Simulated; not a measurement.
**Sr: biaxial against axial strain**

The task, for Sr: map the energy over biaxial and axial strain.

This is Sr in the hcp structure; at room conditions it is fcc.

Computed with an electronic-structure code (DFT PBEsol, scalar-relativistic, plane waves, PAW, unless a step's input says otherwise).

### Step 1. The system as given

Symmetry: P6_3/mmc, No. 194, hexagonal system. Conventional cell: a = 4.310 Å, b = 4.310 Å, c = 7.050 Å, α = 90.00°, β = 90.00°, γ = 120.00°. Sr (site symmetry -6m2) has 12 Sr at 4.31 Å in its first shell of neighbours.

Structure file:

```cif
data_structure
_symmetry_space_group_name_H-M 'P6_3/mmc'
_symmetry_Int_Tables_number 194
_cell_length_a 4.3100
_cell_length_b 4.3100
_cell_length_c 7.0500
_cell_angle_alpha 90.000
_cell_angle_beta 90.000
_cell_angle_gamma 120.000
_cell_volume 113.42
loop_
_atom_site_label
_atom_site_type_symbol
_atom_site_symmetry_multiplicity
_atom_site_Wyckoff_symbol
_atom_site_fract_x
_atom_site_fract_y
_atom_site_fract_z
_atom_site_occupancy
Sr1 Sr 2 c 0.33333 0.66667 0.25000 1
```

The cell is taken as given, not relaxed at this level.

### Step 2. The reference cell

The reference gives a free energy of -6984.4070 eV, pressure -0.86 GPa, largest force 0.000 eV/Å and gap on the mesh none (metal). It was computed beforehand with the settings of the runs below.

### Step 3. The scan: biaxial against axial strain

The cell is strained by p along both x and y and by q along z, with fractional coordinates fixed.

### Step 4. Point p = -0.050, q = -0.050

Contents of input.yaml:

```yaml
crystal:
  lattice:
    - [4.0945002096, 0.0, 0.0]
    - [-2.0472501048, 3.5459411973, 0.0]
    - [0.0, 0.0, 6.6975]
  atoms:
    - { symbol: Sr, position: [0.3333333333, 0.6666666667, 0.25] }
    - { symbol: Sr, position: [0.6666666667, 0.3333333333, 0.75] }
basis:
  ecutwfc: 420
kpoints:
  mp_grid: { grid: [12, 12, 8] }
hamiltonian:
  xc: pbesol
scf:
  occupations: { method: gaussian, width: 0.15 }
output:
  forces: true
  stress: true
  eigenvalues: true
```

Command:

```console
> dft run input.yaml --threads 1 --pin off --max-ram 2560MiB --backend cpu --events-out ev --progress --plain --runs-dir out
```

Standard output, shortened:

```text
Warning: RAYON_NUM_THREADS=1 ignored (pool sized by the plan → 1); use --threads N
[...]
Pseudopotentials: kind: paw
Pseudopotential: Sr, paw, valence charge 10, recommended cutoff 420 eV (normal), Sr.paw
Functional definition: PBEsol
[...]
Crystal: 2 atoms, lattice volume = 97.240 Å³
Basis set: ecut = 420 eV, 1919 PW (Γ), exchange–correlation on 60×60×90 points (8 copies of the dense FFT grid, shifted against one another)
Bands: 14, of which v1, the nominal top of the filled ones, is band 10 counted from 1 (9 counted from 0)
Symmetry: 24 space group operations
Space group: P63/mmc (ITA 194), of the structure as read, at distance tolerance 4.6e-5 Å
k-points: 95 of 1152
[...]
SCF iter   1: F=—  HF=-6984.410248 eV  |F-HF|=—  |Δ(HF+E_count)|=         —  Δρ=2.21e-3  dr2=8.43e-3  ethr=1.77e-3  ⟨swp⟩=8.1  Hψ=9461  notcnv=0
[...]
SCF iter   6: F=-6984.409491 eV  HF=-6984.409491 eV  |F-HF|=8.68e-10  |Δ(HF+E_count)|=   5.94e-8  Δρ=2.82e-6  dr2=8.12e-9  ethr=5.00e-10  ⟨swp⟩=7.1  Hψ=7278  notcnv=0
[...]
SCF converged after 6 iterations
Free energy (F): -6984.409491 eV
[...]
E sigma→0 (E₀):  -6984.395519 eV
Entropy (-TS):   -0.027943 eV (-13.971 meV/atom)
Fermi energy:    5.880471 eV
[...]
--- Forces (eV/Å), atoms counted from 1 ---
  atom   1  Sr     0.00000000     0.00000000     0.00000000
  atom   2  Sr     0.00000000    -0.00000000     0.00000000
[...]
--- Stress (GPa, compression-positive) ---
        0.950773       0.000000       0.000000
        0.000000       0.950773       0.000000
        0.000000       0.000000       1.083428
  P = ⅓ Tr σ = 0.9950 GPa (9.950 kbar)
--- Band table (eV; the first three rows and the last of 95) ---
  k-point 0: bands = ["-30.3996", "-30.3745", "-12.5762", "-12.3134", "-12.3134", "-12.2727", "-12.2727", "-12.2698", "2.0308", "4.6570", "6.1171", "8.2976", "8.2996", "8.2996"]
[...]
```

Wall time 5.8 s (1 thread of Arm Neoverse V1, shared host); peak memory 0.38 GiB.

### Step 5. p = -0.050, q = 0.000

Edit input.yaml of step 4 so:

```diff
@@ -4,3 +4,3 @@
     - [-2.0472501048, 3.5459411973, 0.0]
-    - [0.0, 0.0, 6.6975]
+    - [0.0, 0.0, 7.05]
   atoms:
```

Command:

```console
> dft run input.yaml --threads 1 --pin off --max-ram 2560MiB --backend cpu --events-out ev --progress --plain --runs-dir out
```

Standard output, shortened:

```text
Warning: RAYON_NUM_THREADS=1 ignored (pool sized by the plan → 1); use --threads N
[...]
[... 3 set-up lines as earlier in the session ...]
[...]
Crystal: 2 atoms, lattice volume = 102.358 Å³
Basis set: ecut = 420 eV, 2003 PW (Γ), exchange–correlation on 60×60×96 points (8 copies of the dense FFT grid, shifted against one another)
Bands: 14, of which v1, the nominal top of the filled ones, is band 10 counted from 1 (9 counted from 0)
[... 1 set-up line as earlier in the session ...]
Space group: P63/mmc (ITA 194), of the structure as read, at distance tolerance 4.7e-5 Å
k-points: 95 of 1152
[...]
SCF iter   1: F=—  HF=-6984.418116 eV  |F-HF|=—  |Δ(HF+E_count)|=         —  Δρ=2.12e-3  dr2=8.09e-3  ethr=1.77e-3  ⟨swp⟩=8.4  Hψ=9583  notcnv=0
[...]
SCF iter   6: F=-6984.417357 eV  HF=-6984.417357 eV  |F-HF|=7.77e-10  |Δ(HF+E_count)|=   3.81e-8  Δρ=3.39e-6  dr2=8.65e-9  ethr=5.00e-10  ⟨swp⟩=7.1  Hψ=7472  notcnv=0
[...]
SCF converged after 6 iterations
Free energy (F): -6984.417357 eV
[...]
E sigma→0 (E₀):  -6984.402764 eV
Entropy (-TS):   -0.029186 eV (-14.593 meV/atom)
Fermi energy:    5.481081 eV
[...]
--- Forces (eV/Å), atoms counted from 1 ---
  atom   1  Sr     0.00000000     0.00000000     0.00000000
  atom   2  Sr     0.00000000    -0.00000000     0.00000000
[...]
--- Stress (GPa, compression-positive) ---
        0.703878       0.000000       0.000000
        0.000000       0.703878       0.000000
        0.000000       0.000000      -0.515481
  P = ⅓ Tr σ = 0.2974 GPa (2.974 kbar)
--- Band table (eV; the first three rows and the last of 95) ---
  k-point 0: bands = ["-30.8902", "-30.8747", "-13.0028", "-12.7985", "-12.7985", "-12.7792", "-12.7731", "-12.7731", "1.7233", "4.1532", "5.4547", "7.5823", "7.9279", "7.9279"]
[...]
```

It took 5.9 s on 1 thread of Arm Neoverse V1, shared host; peak memory 0.39 GiB.

### Step 6. p = -0.050, q = 0.050

Edit input.yaml of step 5 so:

```diff
@@ -4,3 +4,3 @@
     - [-2.0472501048, 3.5459411973, 0.0]
-    - [0.0, 0.0, 7.05]
+    - [0.0, 0.0, 7.4025]
   atoms:
```

Command:

```console
> dft run input.yaml --threads 1 --pin off --max-ram 2560MiB --backend cpu --events-out ev --progress --plain --runs-dir out
```

Standard output, shortened:

```text
[...]
SCF converged after 6 iterations
Free energy (F): -6984.379908 eV
[...]
E sigma→0 (E₀):  -6984.366551 eV
Entropy (-TS):   -0.026714 eV (-13.357 meV/atom)
Fermi energy:    5.111654 eV
[...]
--- Forces (eV/Å), atoms counted from 1 ---
  atom   1  Sr     0.00000000    -0.00000000     0.00000000
  atom   2  Sr     0.00000000     0.00000000     0.00000000
[...]
--- Stress (GPa, compression-positive) ---
        0.563987       0.000000       0.000000
        0.000000       0.563987       0.000000
        0.000000       0.000000      -1.783541
  P = ⅓ Tr σ = -0.2185 GPa (-2.185 kbar)
--- Band table (eV; the first three rows and the last of 95) ---
  k-point 0: bands = ["-31.3469", "-31.3374", "-13.4136", "-13.2525", "-13.2489", "-13.2489", "-13.2330", "-13.2330", "1.4487", "3.6658", "4.8927", "6.9391", "7.5725", "7.5725"]
[...]
```

Wall time 6.3 s (1 thread of Arm Neoverse V1, shared host); peak memory 0.4 GiB.

### Step 7. Point p = 0.000, q = -0.050

Edit input.yaml of step 6 so:

```diff
@@ -2,5 +2,5 @@
   lattice:
-    - [4.0945002096, 0.0, 0.0]
-    - [-2.0472501048, 3.5459411973, 0.0]
-    - [0.0, 0.0, 7.4025]
+    - [4.3100002207, 0.0, 0.0]
+    - [-2.1550001104, 3.7325696814, 0.0]
+    - [0.0, 0.0, 6.6975]
   atoms:
```

Command:

```console
> dft run input.yaml --threads 1 --pin off --max-ram 2560MiB --backend cpu --events-out ev --progress --plain --runs-dir out
```

Standard output, shortened:

```text
[...]
SCF converged after 6 iterations
Free energy (F): -6984.414901 eV
[...]
E sigma→0 (E₀):  -6984.401597 eV
Entropy (-TS):   -0.026608 eV (-13.304 meV/atom)
Fermi energy:    5.152441 eV
[...]
--- Forces (eV/Å), atoms counted from 1 ---
  atom   1  Sr    -0.00000000    -0.00000000     0.00000000
  atom   2  Sr     0.00000000     0.00000000     0.00000000
[...]
--- Stress (GPa, compression-positive) ---
       -0.658236      -0.000000       0.000000
       -0.000000      -0.658236       0.000000
        0.000000       0.000000       0.444302
  P = ⅓ Tr σ = -0.2907 GPa (-2.907 kbar)
--- Band table (eV; the first three rows and the last of 95) ---
  k-point 0: bands = ["-31.3482", "-31.3288", "-13.4809", "-13.2859", "-13.2859", "-13.2473", "-13.2473", "-13.2397", "1.4336", "4.1062", "5.4196", "7.3752", "7.3752", "7.7015"]
[...]
```

It took 6.8 s on 1 thread of Arm Neoverse V1, shared host; peak memory 0.39 GiB.

### Step 8. p = 0.000, q = 0.050

Edit input.yaml of step 7 so:

```diff
@@ -4,3 +4,3 @@
     - [-2.1550001104, 3.7325696814, 0.0]
-    - [0.0, 0.0, 6.6975]
+    - [0.0, 0.0, 7.4025]
   atoms:
```

Command:

```console
> dft run input.yaml --threads 1 --pin off --max-ram 2560MiB --backend cpu --events-out ev --progress --plain --runs-dir out
```

Standard output, shortened:

```text
[...]
SCF converged after 6 iterations
Free energy (F): -6984.359355 eV
[...]
E sigma→0 (E₀):  -6984.345669 eV
Entropy (-TS):   -0.027373 eV (-13.687 meV/atom)
Fermi energy:    4.454767 eV
[...]
--- Forces (eV/Å), atoms counted from 1 ---
  atom   1  Sr    -0.00000000    -0.00000000     0.00000000
  atom   2  Sr     0.00000000     0.00000000     0.00000000
[...]
--- Stress (GPa, compression-positive) ---
       -0.991341      -0.000000       0.000000
       -0.000000      -0.991341       0.000000
        0.000000       0.000000      -1.826736
  P = ⅓ Tr σ = -1.2698 GPa (-12.698 kbar)
--- Band table (eV; the first three rows and the last of 95) ---
  k-point 0: bands = ["-32.2261", "-32.2187", "-14.2678", "-14.1506", "-14.1506", "-14.1394", "-14.1352", "-14.1352", "0.9227", "3.1922", "4.2800", "6.4405", "6.7290", "6.7290"]
[...]
```

Run time: 7.5 s. Hardware: 1 thread of Arm Neoverse V1, shared host; peak memory 0.41 GiB.

### Step 9. At p = 0.050, q = -0.050

Edit input.yaml of step 8 so:

```diff
@@ -2,5 +2,5 @@
   lattice:
-    - [4.3100002207, 0.0, 0.0]
-    - [-2.1550001104, 3.7325696814, 0.0]
-    - [0.0, 0.0, 7.4025]
+    - [4.5255002317, 0.0, 0.0]
+    - [-2.2627501159, 3.9191981655, 0.0]
+    - [0.0, 0.0, 6.6975]
   atoms:
```

Command:

```console
> dft run input.yaml --threads 1 --pin off --max-ram 2560MiB --backend cpu --events-out ev --progress --plain --runs-dir out
```

Standard output, shortened:

```text
[...]
SCF converged after 6 iterations
Free energy (F): -6984.330627 eV
[...]
E sigma→0 (E₀):  -6984.316763 eV
Entropy (-TS):   -0.027728 eV (-13.864 meV/atom)
Fermi energy:    4.489555 eV
[...]
--- Forces (eV/Å), atoms counted from 1 ---
  atom   1  Sr     0.00000000    -0.00000000     0.00000000
  atom   2  Sr     0.00000000     0.00000000     0.00000000
[...]
--- Stress (GPa, compression-positive) ---
       -1.700374       0.000000       0.000000
        0.000000      -1.700374       0.000000
        0.000000       0.000000      -0.091605
  P = ⅓ Tr σ = -1.1641 GPa (-11.641 kbar)
--- Band table (eV; the first three rows and the last of 95) ---
  k-point 0: bands = ["-32.2037", "-32.1888", "-14.2941", "-14.1522", "-14.1522", "-14.1165", "-14.1165", "-14.1054", "0.9345", "3.6426", "4.8372", "6.5575", "6.5575", "7.0516", "7.0516", "7.1344", "7.1888", "7.1888"]
[...]
```

It took 12 s on 1 thread of Arm Neoverse V1, shared host; peak memory 0.45 GiB.

### Step 10. Point p = 0.050, q = 0.000

Edit input.yaml of step 9 so:

```diff
@@ -4,3 +4,3 @@
     - [-2.2627501159, 3.9191981655, 0.0]
-    - [0.0, 0.0, 6.6975]
+    - [0.0, 0.0, 7.05]
   atoms:
```

Command:

```console
> dft run input.yaml --threads 1 --pin off --max-ram 2560MiB --backend cpu --events-out ev --progress --plain --runs-dir out
```

Standard output, shortened:

```text
[...]
SCF converged after 6 iterations
Free energy (F): -6984.305540 eV
[...]
E sigma→0 (E₀):  -6984.291512 eV
Entropy (-TS):   -0.028055 eV (-14.028 meV/atom)
Fermi energy:    4.175601 eV
[...]
--- Forces (eV/Å), atoms counted from 1 ---
  atom   1  Sr     0.00000000     0.00000000    -0.00000000
  atom   2  Sr    -0.00000000    -0.00000000     0.00000000
[...]
--- Stress (GPa, compression-positive) ---
       -1.837442      -0.000000       0.000000
       -0.000000      -1.837442       0.000000
        0.000000       0.000000      -1.143779
  P = ⅓ Tr σ = -1.6062 GPa (-16.062 kbar)
--- Band table (eV; the first three rows and the last of 95) ---
  k-point 0: bands = ["-32.6250", "-32.6157", "-14.6751", "-14.5652", "-14.5652", "-14.5423", "-14.5423", "-14.5355", "0.6959", "3.2172", "4.2559", "6.2646", "6.2646", "6.5302", "6.6703", "6.6703", "6.9613", "6.9613"]
[...]
```

It took 12 s on 1 thread of Arm Neoverse V1, shared host; peak memory 0.46 GiB.

### Step 11. p = 0.050, q = 0.050

Edit input.yaml of step 10 so:

```diff
@@ -4,3 +4,3 @@
     - [-2.2627501159, 3.9191981655, 0.0]
-    - [0.0, 0.0, 7.05]
+    - [0.0, 0.0, 7.4025]
   atoms:
```

Command:

```console
> dft run input.yaml --threads 1 --pin off --max-ram 2560MiB --backend cpu --events-out ev --progress --plain --runs-dir out
```

Standard output, shortened:

```text
Warning: RAYON_NUM_THREADS=1 ignored (pool sized by the plan → 1); use --threads N
[...]
[... 3 set-up lines as earlier in the session ...]
[...]
Crystal: 2 atoms, lattice volume = 131.293 Å³
Basis set: ecut = 420 eV, 2539 PW (Γ), exchange–correlation on 64×64×100 points (8 copies of the dense FFT grid, shifted against one another)
Bands: 14, of which v1, the nominal top of the filled ones, is band 10 counted from 1 (9 counted from 0)
[... 1 set-up line as earlier in the session ...]
Space group: P63/mmc (ITA 194), of the structure as read, at distance tolerance 5.1e-5 Å
k-points: 95 of 1152
[...]
SCF iter   1: F=—  HF=-6984.244687 eV  |F-HF|=—  |Δ(HF+E_count)|=         —  Δρ=1.42e-3  dr2=4.69e-3  ethr=1.77e-3  ⟨swp⟩=9.2  Hψ=22095  notcnv=0
[...]
SCF iter   6: F=-6984.244910 eV  HF=-6984.244910 eV  |F-HF|=7.73e-9  |Δ(HF+E_count)|=   1.69e-8  Δρ=2.63e-6  dr2=2.16e-8  ethr=5.00e-10  ⟨swp⟩=10.0  Hψ=8885  notcnv=0
[...]
SCF converged after 6 iterations
Free energy (F): -6984.244910 eV
[...]
E sigma→0 (E₀):  -6984.230977 eV
Entropy (-TS):   -0.027868 eV (-13.934 meV/atom)
Fermi energy:    3.870450 eV
[...]
--- Forces (eV/Å), atoms counted from 1 ---
  atom   1  Sr    -0.00000000    -0.00000000     0.00000000
  atom   2  Sr     0.00000000     0.00000000     0.00000000
[...]
--- Stress (GPa, compression-positive) ---
       -1.920595      -0.000000       0.000000
        0.000000      -1.920595       0.000000
        0.000000       0.000000      -1.931057
  P = ⅓ Tr σ = -1.9241 GPa (-19.241 kbar)
--- Band table (eV; the first three rows and the last of 95) ---
  k-point 0: bands = ["-33.0199", "-33.0142", "-15.0382", "-14.9535", "-14.9535", "-14.9389", "-14.9389", "-14.9363", "0.4832", "2.7984", "3.7659", "5.9733", "5.9809", "5.9809", "6.3105", "6.3105", "6.7464", "6.7464"]
[...]
```

Wall time 13 s (1 thread of Arm Neoverse V1, shared host); peak memory 0.47 GiB.

### Step 12. At p = -0.050, q = -0.025

Edit input.yaml of step 11 so:

```diff
@@ -2,5 +2,5 @@
   lattice:
-    - [4.5255002317, 0.0, 0.0]
-    - [-2.2627501159, 3.9191981655, 0.0]
-    - [0.0, 0.0, 7.4025]
+    - [4.0945002096, 0.0, 0.0]
+    - [-2.0472501048, 3.5459411973, 0.0]
+    - [0.0, 0.0, 6.87375]
   atoms:
```

Command:

```console
> dft run input.yaml --threads 1 --pin off --max-ram 2560MiB --backend cpu --events-out ev --progress --plain --runs-dir out
```

Standard output, shortened:

```text
Warning: RAYON_NUM_THREADS=1 ignored (pool sized by the plan → 1); use --threads N
[...]
[... 3 set-up lines as earlier in the session ...]
[...]
Crystal: 2 atoms, lattice volume = 99.799 Å³
Basis set: ecut = 420 eV, 1943 PW (Γ), exchange–correlation on 60×60×96 points (8 copies of the dense FFT grid, shifted against one another)
Bands: 14, of which v1, the nominal top of the filled ones, is band 10 counted from 1 (9 counted from 0)
[... 2 set-up lines as earlier in the session ...]
k-points: 95 of 1152
[...]
SCF iter   1: F=—  HF=-6984.420516 eV  |F-HF|=—  |Δ(HF+E_count)|=         —  Δρ=2.16e-3  dr2=8.20e-3  ethr=1.77e-3  ⟨swp⟩=8.2  Hψ=9539  notcnv=0
[...]
SCF iter   6: F=-6984.419772 eV  HF=-6984.419772 eV  |F-HF|=8.91e-10  |Δ(HF+E_count)|=   4.91e-8  Δρ=3.02e-6  dr2=7.86e-9  ethr=5.00e-10  ⟨swp⟩=7.0  Hψ=7263  notcnv=0
[...]
SCF converged after 6 iterations
Free energy (F): -6984.419772 eV
[...]
E sigma→0 (E₀):  -6984.405303 eV
Entropy (-TS):   -0.028938 eV (-14.469 meV/atom)
Fermi energy:    5.678337 eV
[...]
--- Forces (eV/Å), atoms counted from 1 ---
  atom   1  Sr     0.00000000     0.00000000    -0.00000000
  atom   2  Sr     0.00000000    -0.00000000     0.00000000
[...]
--- Stress (GPa, compression-positive) ---
        0.812100       0.000000       0.000000
        0.000000       0.812100       0.000000
        0.000000       0.000000       0.227417
  P = ⅓ Tr σ = 0.6172 GPa (6.172 kbar)
--- Band table (eV; the first three rows and the last of 95) ---
  k-point 0: bands = ["-30.6486", "-30.6289", "-12.7911", "-12.5596", "-12.5596", "-12.5289", "-12.5274", "-12.5274", "1.8726", "4.4037", "5.7719", "7.9309", "8.1121", "8.1121"]
[...]
```

Wall time 5.8 s (1 thread of Arm Neoverse V1, shared host); peak memory 0.39 GiB.

### Step 13. p = -0.050, q = 0.025

Edit input.yaml of step 12 so:

```diff
@@ -4,3 +4,3 @@
     - [-2.0472501048, 3.5459411973, 0.0]
-    - [0.0, 0.0, 6.87375]
+    - [0.0, 0.0, 7.22625]
   atoms:
```

Command:

```console
> dft run input.yaml --threads 1 --pin off --max-ram 2560MiB --backend cpu --events-out ev --progress --plain --runs-dir out
```

Standard output, shortened:

```text
[...]
SCF converged after 6 iterations
Free energy (F): -6984.403695 eV
[...]
E sigma→0 (E₀):  -6984.389480 eV
Entropy (-TS):   -0.028430 eV (-14.215 meV/atom)
Fermi energy:    5.291902 eV
[...]
--- Forces (eV/Å), atoms counted from 1 ---
  atom   1  Sr    -0.00000000     0.00000000     0.00000000
  atom   2  Sr    -0.00000000    -0.00000000     0.00000000
[...]
--- Stress (GPa, compression-positive) ---
        0.621605      -0.000000       0.000000
        0.000000       0.621605       0.000000
        0.000000       0.000000      -1.183799
  P = ⅓ Tr σ = 0.0198 GPa (0.198 kbar)
--- Band table (eV; the first three rows and the last of 95) ---
  k-point 0: bands = ["-31.1232", "-31.1111", "-13.2105", "-13.0285", "-13.0285", "-13.0204", "-13.0084", "-13.0084", "1.5823", "3.9068", "5.1625", "7.2519", "7.7478", "7.7478"]
[...]
```

Wall time 6.3 s (1 thread of Arm Neoverse V1, shared host); peak memory 0.39 GiB.

### Step 14. At p = -0.025, q = -0.050

Edit input.yaml of step 13 so:

```diff
@@ -2,5 +2,5 @@
   lattice:
-    - [4.0945002096, 0.0, 0.0]
-    - [-2.0472501048, 3.5459411973, 0.0]
-    - [0.0, 0.0, 7.22625]
+    - [4.2022502152, 0.0, 0.0]
+    - [-2.1011251076, 3.6392554394, 0.0]
+    - [0.0, 0.0, 6.6975]
   atoms:
```

Command:

```console
> dft run input.yaml --threads 1 --pin off --max-ram 2560MiB --backend cpu --events-out ev --progress --plain --runs-dir out
```

Standard output, shortened:

```text
[...]
SCF converged after 6 iterations
Free energy (F): -6984.425298 eV
[...]
E sigma→0 (E₀):  -6984.411810 eV
Entropy (-TS):   -0.026976 eV (-13.488 meV/atom)
Fermi energy:    5.506993 eV
[...]
--- Forces (eV/Å), atoms counted from 1 ---
  atom   1  Sr     0.00000000    -0.00000000     0.00000000
  atom   2  Sr     0.00000000     0.00000000     0.00000000
[...]
--- Stress (GPa, compression-positive) ---
        0.060866       0.000000       0.000000
        0.000000       0.060866       0.000000
        0.000000       0.000000       0.760050
  P = ⅓ Tr σ = 0.2939 GPa (2.939 kbar)
--- Band table (eV; the first three rows and the last of 95) ---
  k-point 0: bands = ["-30.8860", "-30.8640", "-13.0405", "-12.8140", "-12.8140", "-12.7743", "-12.7743", "-12.7684", "1.7183", "4.3690", "5.7523", "7.8230", "7.8230", "7.9956"]
[...]
```

Wall time 6.6 s (1 thread of Arm Neoverse V1, shared host); peak memory 0.39 GiB.

### Step 15. At p = -0.025, q = 0.000

Edit input.yaml of step 14 so:

```diff
@@ -4,3 +4,3 @@
     - [-2.1011251076, 3.6392554394, 0.0]
-    - [0.0, 0.0, 6.6975]
+    - [0.0, 0.0, 7.05]
   atoms:
```

Command:

```console
> dft run input.yaml --threads 1 --pin off --max-ram 2560MiB --backend cpu --events-out ev --progress --plain --runs-dir out
```

Standard output, shortened:

```text
[...]
SCF converged after 6 iterations
Free energy (F): -6984.425793 eV
[...]
E sigma→0 (E₀):  -6984.411674 eV
Entropy (-TS):   -0.028238 eV (-14.119 meV/atom)
Fermi energy:    5.126358 eV
[...]
--- Forces (eV/Å), atoms counted from 1 ---
  atom   1  Sr    -0.00000000    -0.00000000    -0.00000000
  atom   2  Sr    -0.00000000     0.00000000     0.00000000
[...]
--- Stress (GPa, compression-positive) ---
       -0.172620       0.000000       0.000000
        0.000000      -0.172620       0.000000
        0.000000       0.000000      -0.664424
  P = ⅓ Tr σ = -0.3366 GPa (-3.366 kbar)
--- Band table (eV; the first three rows and the last of 95) ---
  k-point 0: bands = ["-31.3576", "-31.3440", "-13.4541", "-13.2796", "-13.2796", "-13.2549", "-13.2545", "-13.2545", "1.4304", "3.8864", "5.1135", "7.3075", "7.4734", "7.4734"]
[...]
```

Wall time 6.8 s (1 thread of Arm Neoverse V1, shared host); peak memory 0.4 GiB.

### Step 16. At p = -0.025, q = 0.050

Edit input.yaml of step 15 so:

```diff
@@ -4,3 +4,3 @@
     - [-2.1011251076, 3.6392554394, 0.0]
-    - [0.0, 0.0, 7.05]
+    - [0.0, 0.0, 7.4025]
   atoms:
```

Command:

```console
> dft run input.yaml --threads 1 --pin off --max-ram 2560MiB --backend cpu --events-out ev --progress --plain --runs-dir out
```

Standard output, shortened:

```text
[...]
SCF converged after 6 iterations
Free energy (F): -6984.383777 eV
[...]
E sigma→0 (E₀):  -6984.370048 eV
Entropy (-TS):   -0.027458 eV (-13.729 meV/atom)
Fermi energy:    4.773195 eV
[...]
--- Forces (eV/Å), atoms counted from 1 ---
  atom   1  Sr     0.00000000    -0.00000000     0.00000000
  atom   2  Sr    -0.00000000     0.00000000     0.00000000
[...]
--- Stress (GPa, compression-positive) ---
       -0.308434       0.000000       0.000000
        0.000000      -0.308434       0.000000
        0.000000       0.000000      -1.788330
  P = ⅓ Tr σ = -0.8017 GPa (-8.017 kbar)
--- Band table (eV; the first three rows and the last of 95) ---
  k-point 0: bands = ["-31.7975", "-31.7892", "-13.8515", "-13.7131", "-13.7131", "-13.7076", "-13.6975", "-13.6975", "1.1734", "3.4174", "4.5726", "6.6853", "7.1379", "7.1379"]
[...]
```

It took 7.2 s on 1 thread of Arm Neoverse V1, shared host; peak memory 0.4 GiB.

(Continued in part 2 of 2.)
